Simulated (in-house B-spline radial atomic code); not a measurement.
# Tl³⁺: ionisation energy by several methods

How far do functionals differ on the ionisation energy of Tl³⁺? Each run solves Tl³⁺ and then the next ion ([Xe] 4f14 5d9).

The numbers are computed with in-house B-spline radial atomic code version 1 (Dirac-Coulomb, several functionals, exact exchange averaged over the configuration; spherical all-electron atom at the radial basis limit), except any that are marked as measured or tabulated.

## Step 1: The system

| Item | Value |
| --- | --- |
| element | thallium (Z = 81) |
| charge | +3 |
| electrons | 78 |
| configuration | [Xe] 4f14 5d10 |
| nucleus | Fermi, rms radius 5.476 fm |

Outer shells as boxes (Hund's rule):

[Xe] 4f14 5d10
```
[Xe] core
4f [↑↓][↑↓][↑↓][↑↓][↑↓][↑↓][↑↓]
5d [↑↓][↑↓][↑↓][↑↓][↑↓]
```

## Step 2: LC-ωPBE, a range-separated hybrid

Input settings:

```ini
Z = 81
electrons = 78.0
configuration = [Xe] 4f14 5d10
hamiltonian = dirac
method = lc_wpbe
spin_polarised = False
nucleus = fermi
rms_radius = 5.4759
mass_number = 205
atomic_mass = 204.974427318
speed_of_light = 137.035999084
exact_exchange = averaged over the configuration
```

Started as:

```sh
> python run_scf.py task.json out
```

The settings of every run stand in task.json; they run in order.

## Step 3: BHandHLYP, a global hybrid

The settings differ from step 2 so:

```diff
@@ -4,3 +4,3 @@
 hamiltonian = dirac
-method = lc_wpbe
+method = bhandhlyp
 spin_polarised = False
```

## Step 4: PBE0, a global hybrid

The settings differ from step 3 so:

```diff
@@ -4,3 +4,3 @@
 hamiltonian = dirac
-method = bhandhlyp
+method = pbe0
 spin_polarised = False
```

## Step 5: HSE06, a range-separated hybrid

The settings differ from step 4 so:

```diff
@@ -4,3 +4,3 @@
 hamiltonian = dirac
-method = pbe0
+method = hse06
 spin_polarised = False
```

Q: The tabulated ionisation energy is 51.14 ± 0.04 eV (measured; NIST Atomic Spectra Database). What does each method give, and which comes nearest?

The runs gave:

| method | rung | total energy (hartree) | ΔSCF (eV) | with Breit, QED, recoil (eV) | −ε highest (eV) | corrected ΔSCF less tabulated (eV) |
| --- | --- | --- | --- | --- | --- | --- |
| BHandHLYP | global hybrid | -20279.8786 | 51.457 | 51.463 | 47.450 (5d5/2) | +0.323 |
| PBE0 | global hybrid | -20280.5453 | 51.698 | 51.703 | 45.489 (5d5/2) | +0.563 |
| LC-ωPBE | range-separated hybrid | -20281.1112 | 51.563 | 51.568 | 48.239 (5d5/2) | +0.428 |
| HSE06 | range-separated hybrid | -20280.2044 | 51.671 | 51.676 | 45.052 (5d5/2) | +0.536 |

**Reading.** Against the tabulated ionisation energy, 51.14 ± 0.04 eV (measured; NIST Atomic Spectra Database), the best here is BHandHLYP (+0.323 eV) and the worst PBE0 (+0.563 eV, or 1.1 %). Open shells are averaged (over orientations, and over spins where the run is restricted), while tables refer to the lowest levels.

**Sources of the measured values.**

NIST Atomic Spectra Database reports: ionisation energy of Tl³⁺ 51.14 ± 0.04 eV.

Time and hardware: 4 timed runs behind this took 4.6 to 22 s of wall time each, on one thread (processor not recorded).
